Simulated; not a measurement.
# LiBr5: what a guessed cell relaxes into, part 3 of 4

Aim: relax a trial structure of LiBr5 and see where it ends.

DFT PBE, scalar-relativistic, plane waves, PAW.

### 4 A run with other settings

File input.yaml:

```yaml
crystal:
  lattice:
    - [5.5366963215, -2.5e-09, 0.0]
    - [-2.7683481586, 4.7949196687, 0.0]
    - [0.0, 0.0, 9.2292976242]
  atoms:
    - { symbol: Li, position: [0.0, 0.0, 0.0] }
    - { symbol: Br, position: [0.3333333333, 0.6666666667, 0.0] }
    - { symbol: Br, position: [0.6666666667, 0.3333333333, 0.0] }
    - { symbol: Br, position: [0.5, 0.0, 0.5] }
    - { symbol: Br, position: [0.5, 0.5, 0.5] }
    - { symbol: Br, position: [0.0, 0.5, 0.5] }
basis:
  ecutwfc: "44.1 Ry"
kpoints:
  mp_grid: { grid: [6, 6, 8] }
hamiltonian:
  xc: pbe
scf:
  occupations: { method: gaussian, width: 0.1 }
  convergence: { dr2_threshold: 0.0001 }
output:
  forces: true
  eigenvalues: true
  stress: true
```

On the command line:

```sh
> dft run input.yaml --threads 1 --pin off --max-ram 2048MiB --backend cpu --events-out ev --progress --plain --runs-dir out
```

Output, cut to the lines that bear on the results:

```text
Warning: scf.convergence.dr2_threshold = 1e-4 eV is looser than this run's default, which is 1e-7 eV or tighter. The error in the forces grows as the threshold's square root, so leave the key out unless less accurate forces are enough
Warning: output.stress: scf.convergence.dr2_threshold = 1e-4 eV is looser than the 6e-10 eV advised for a printed stress (1e-10 eV for each atom of the cell: 6). What an SCF threshold leaves in a stress goes as its square root, and in the free energy as the threshold itself, and one [...]
Warning: RAYON_NUM_THREADS=1 ignored (pool sized by the plan → 1); use --threads N
[...]
Pseudopotentials: kind: paw
[...]
E sigma→0 (E₀):  -14121.653537 eV
Entropy (-TS):   -0.009120 eV (-1.520 meV/atom)
Fermi energy:    0.251157 eV
[...]
--- Forces (eV/Å), atoms counted from 1 ---
  atom   1  Li     0.00000000    -0.00000000     0.00000000
  atom   2  Br    -0.00000000    -0.00000000     0.00000000
  atom   3  Br     0.00000000     0.00000000     0.00000000
  atom   4  Br     0.00000000     0.00000000     0.00000000
  atom   5  Br     0.00000000     0.00000000     0.00000000
  atom   6  Br    -0.00000000     0.00000000     0.00000000
[...]
--- Stress (GPa, compression-positive) ---
       -0.003547      -0.000000       0.000000
       -0.000000      -0.003547       0.000000
        0.000000       0.000000       0.019013
  P = ⅓ Tr σ = 0.0040 GPa (0.040 kbar)
--- Band table (eV; the first three rows and the last of 35) ---
[... band rows left out ...]
[...]
```

Wall time 15 s (1 thread of Arm Neoverse V2, shared host); peak memory 0.64 GiB.

### 5 Checking the result

The run converged and reported no error, with warnings (force scf threshold loose, stress scf threshold loose). Its log warns: «scf.convergence.dr2_threshold = 1e-4 eV is looser than this run's default, which is 1e-7 eV or tighter. The error in the forces grows as the threshold's square root ...»

The threshold asked is loose, but the program put off the close and ended at dr2 = 4.3e-8, so little accuracy was lost here.

The way back: delete scf.convergence.dr2_threshold (the default then holds).

```csv
run,ending,energy change,pressure (GPa),gap (eV),force (eV/Å),cycles,time
step 3,converged,0,0.0,0.00,0.00,-,3.5 min
altered,converged,-0.6 meV/atom,0.0,0.00,0.00,6,15 s
```

Changing the cutoff and convergence setting moves the energy by -0.6 meV/atom. More plane waves (600.011 against 420 eV) lower the energy, so the reference carries about that much basis error.

### 6 Second relaxation, mesh chosen anew

File input.yaml:

```yaml
crystal:
  lattice:
    - [5.5366963215, -2.5e-09, 0.0]
    - [-2.7683481586, 4.7949196687, 0.0]
    - [0.0, 0.0, 9.2292976242]
  atoms:
    - { symbol: Li, position: [0.0, 0.0, 0.0] }
    - { symbol: Br, position: [0.3333333333, 0.6666666667, 0.0] }
    - { symbol: Br, position: [0.6666666667, 0.3333333333, 0.0] }
    - { symbol: Br, position: [0.5, 0.0, 0.5] }
    - { symbol: Br, position: [0.5, 0.5, 0.5] }
    - { symbol: Br, position: [0.0, 0.5, 0.5] }
basis:
  ecutwfc: 420
kpoints:
  mp_grid: { grid: [12, 12, 4] }
hamiltonian:
  xc: pbe
scf:
  occupations: { method: gaussian, width: 0.1 }
output:
  forces: true
  stress: true
  eigenvalues: true
  write_density: true
  write_potential: true
  elf: true
  volumetric_format: npy
relax:
  adjacent_minimum: "off"
  f_tol: 0.01
  max_steps: 80
  cell: { stress_tol: 0.05 }
```

On the command line:

```sh
> dft run input.yaml --threads 1 --pin off --max-ram 2048MiB --backend cpu --events-out ev --progress --plain --runs-dir out
```

Output, cut to the lines that bear on the results:

```text
Warning: RAYON_NUM_THREADS=1 ignored (pool sized by the plan → 1); use --threads N
[...]
[... 4 set-up lines as earlier in the session ...]
[...]
Crystal: 6 atoms, lattice volume = 245.020 Å³
Basis set: ecut = 420 eV, 4795 PW (Γ), exchange–correlation on 80×80×128 points (8 copies of the dense FFT grid, shifted against one another)
[...]
WARN: The input density's exchange-correlation potential varies sharply where the density is thin. Do not read a vacuum level from v_tot or v_xc, or from such a field of the output density. On a cell that repeats whose density bears no net charge and no dipole along the vacuum's axis use [...]
  cell:  # Å, volume = 247.0575 Å³
    - [5.557991090678837, -2.5008849510173987e-9, 0.0]
    - [-2.7789955431735884, 4.813361479785895, 0.0]
    - [0.0, 0.0, 9.234888661954965]
  atoms:
    - { symbol: Li, position: [-3.0359296678499587e-35, 8.36792755764995e-36, 0.0] }
    - { symbol: Br, position: [0.33333333333333326, 0.6666666666666665, 0.0] }
    - { symbol: Br, position: [0.6666666666666667, 0.33333333333333326, 0.0] }
    - { symbol: Br, position: [0.5, -5.169878828456423e-26, 0.5] }
    - { symbol: Br, position: [0.5, 0.49999999999999994, 0.5] }
    - { symbol: Br, position: [0.0, 0.4999999999999999, 0.5] }
```

It took 54 s on 1 thread of Arm Neoverse V2, shared host; peak memory 0.6 GiB.

Relaxation path:

| step | energy from step 1 (eV/cell) | largest force component (eV/Å) | pressure (GPa) | volume (Å³) |
| --- | --- | --- | --- | --- |
| 1 | 0.0000 | 0.0000 | 0.19 | 245.02 |
| 2 | -0.0015 | 0.0000 | 0.00 | 247.06 |
| 3 | -0.0016 | 0.0000 | -0.01 | 247.06 |

Step 1 is the start. Step 3 repeats the geometry before it on a plane-wave basis chosen anew for that cell, so its energy need not be comparable with the rows above.

|  | before | after | change |
| --- | --- | --- | --- |
| a (Å) | 5.537 | 5.558 | +0.4 % |
| b (Å) | 5.537 | 5.558 | +0.4 % |
| c (Å) | 9.229 | 9.235 | +0.1 % |
| volume (Å³/atom) | 40.84 | 41.18 | +0.8 % |
| shortest distance (Å) | 2.768 | 2.779 | +0.4 % |
| space group (0.01 Å) | P6/mmm | P6/mmm | same |

The run keeps the 24 symmetry operations of the start, so it could not have lowered the symmetry.

Density in a lattice plane of the grid's cell (edges 5.56 and 5.56 Å, at 0.000 of the third edge), which holds Li and Br.

Values in e/Å³, 12 rows by 12 columns:
```
1.76 0.07 0.04 0.08 0.17 0.28 0.28 0.17 0.08 0.04 0.06 1.48
0.03 0.04 0.09 0.29 0.71 0.91 0.70 0.28 0.09 0.03 0.03 0.06
0.03 0.08 0.29 0.96 0.94 0.94 0.96 0.29 0.08 0.04 0.03 0.04
0.07 0.17 0.71 0.94 0.15 0.89 0.70 0.17 0.07 0.08 0.09 0.08
0.11 0.28 0.91 0.94 0.89 0.89 0.28 0.12 0.17 0.29 0.28 0.17
0.13 0.28 0.70 0.96 0.70 0.28 0.13 0.28 0.70 0.96 0.70 0.28
0.11 0.17 0.28 0.29 0.17 0.12 0.28 0.89 0.89 0.94 0.91 0.28
0.07 0.08 0.09 0.08 0.07 0.17 0.70 0.89 0.15 0.94 0.71 0.17
0.03 0.04 0.03 0.04 0.08 0.29 0.96 0.94 0.94 0.96 0.29 0.08
0.03 0.06 0.03 0.03 0.09 0.28 0.70 0.91 0.71 0.29 0.09 0.04
1.76 1.48 0.06 0.04 0.08 0.17 0.28 0.28 0.17 0.08 0.04 0.07
9.41 1.76 0.03 0.03 0.07 0.11 0.13 0.11 0.07 0.03 0.03 1.76
```
Columns run along the first of these edges and rows up along the second, over one cell in 12 and 12 even steps from the bottom left corner. Atoms in the plane (fractional): Li at (1.00, 0.00), Br at (0.33, 0.67), Br at (0.67, 0.33).

ELF in the same plane.

Ten even steps from '0' (0.01) to '9' (1.00):
```
983001122233332221000499
610013455666665442100378
000246778888877653100000
002467887667887642000000
113578862126887531001100
114688510016886311123321
124786100047863112456531
125785101478631135777642
125787556776312467888752
125788888752125788888752
125788876421367765578752
124677753113687410158752
113565421136874000168742
112332111368861001588641
100110013578862126887531
000000024678876678876420
000000135677888887764200
687300124456666655431001
999400012223333222110038
998200111111111111100289
```
Columns run along the first of these edges and rows up along the second, over one cell in 24 and 20 even steps from the bottom left corner. Atoms in the plane (fractional): Li at (1.00, 0.00), Br at (0.33, 0.67), Br at (0.67, 0.33).

Both are smooth fields of the valence electrons: close to the nuclei they are not physical.

The highest ELF values outside the cores: 0.93 beside Br, off the lines to its neighbours, 0.9 Å from Br.

[end of part 3 of 4]
